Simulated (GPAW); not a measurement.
A run of GPAW 26.7.0 is set up as follows.

The input run.py:

```python
from ase import Atoms
from ase.filters import FrechetCellFilter
from ase.io import write
from ase.optimize import BFGS
from gpaw import GPAW, PW, setup_paths

setup_paths.insert(0, '.')

atoms = Atoms(['Se', 'Ti', 'Ti', 'Ti'],
              cell=[[3.1974455988, 0.0, 0.0],
                    [-1.5987227994, 2.7690691158, 0.0],
                    [0.0, 0.0, 7.942745]],
              scaled_positions=[[0.0, 0.0, 0.0],
                                [0.6666666667, 0.3333333333, 0.5],
                                [0.3333333333, 0.6666666667, 0.772902],
                                [0.3333333333, 0.6666666667, 0.227098]],
              pbc=True)

calc = GPAW(mode=PW(600),
            xc='PBEsol',
            kpts={'size': (6, 6, 3), 'gamma': True},
            occupations={'name': 'fermi-dirac', 'width': 0.05},
            nbands=39,
            convergence={'density': 1e-05, 'forces': 0.0001},
            maxiter=150,
            txt='gpaw.txt')
atoms.calc = calc
opt = BFGS(FrechetCellFilter(atoms), trajectory='relax.traj', logfile='-')
done = opt.run(fmax=0.02, steps=60)
calc.write('gs.gpw')
write('result.traj', atoms)
print('Converged:', done)
print('Cell:', atoms.cell.cellpar().round(4))
print('Volume:', round(atoms.get_volume(), 4))
print(atoms.get_scaled_positions().round(5))
```

Potentials or basis: PAW data sets generated in the run's folder for this functional, pw.

Launch:

```console
$ gpaw-setup -f PBEsol Se Ti
$ OMP_NUM_THREADS=1 python run.py
```

**Question.** Predict the relaxed cell.

**Answer.** a = 3.155 Å, b = 3.155 Å, c = 7.837 Å, α = 90.00°, β = 90.00°, γ = 120.00°.

**Question.** What does it give for the relaxed volume?

**Answer.** 16.89 Å³/atom.

**Question.** Predict the band gap on the k mesh.

**Answer.** None (metal or under the smearing width).

**Question.** Estimate the space group after relaxing (to 0.05 Å).

**Answer.** P-6m2 (No. 187).

Step by step:
| step | energy change (eV) | largest force (eV/Å) | pressure (GPa) | volume (Å³) |
| --- | --- | --- | --- | --- |
| 1 | 0.0000 | 0.0909 | -4.66 | 70.32 |
| 2 | -0.0092 | 0.0600 | -4.06 | 69.94 |
| 3 | -0.0299 | 0.1281 | 0.05 | 67.59 |
| 4 | -0.0305 | 0.1024 | -0.10 | 67.65 |
| 5 | -0.0313 | 0.0193 | -0.21 | 67.64 |
| 6 | -0.0312 | 0.0032 | -0.09 | 67.55 |

Caveat: the k mesh is coarse (spacing up to 0.38 Å⁻¹), so the values aren't converged; the real-space grid changes only in steps as the cell moves.

The PBEsol cell relaxation behind this (4 atoms in its input) took 2.4 min (wall time) on one thread of Arm Neoverse V2. The host was shared with other jobs, which can slow a run.
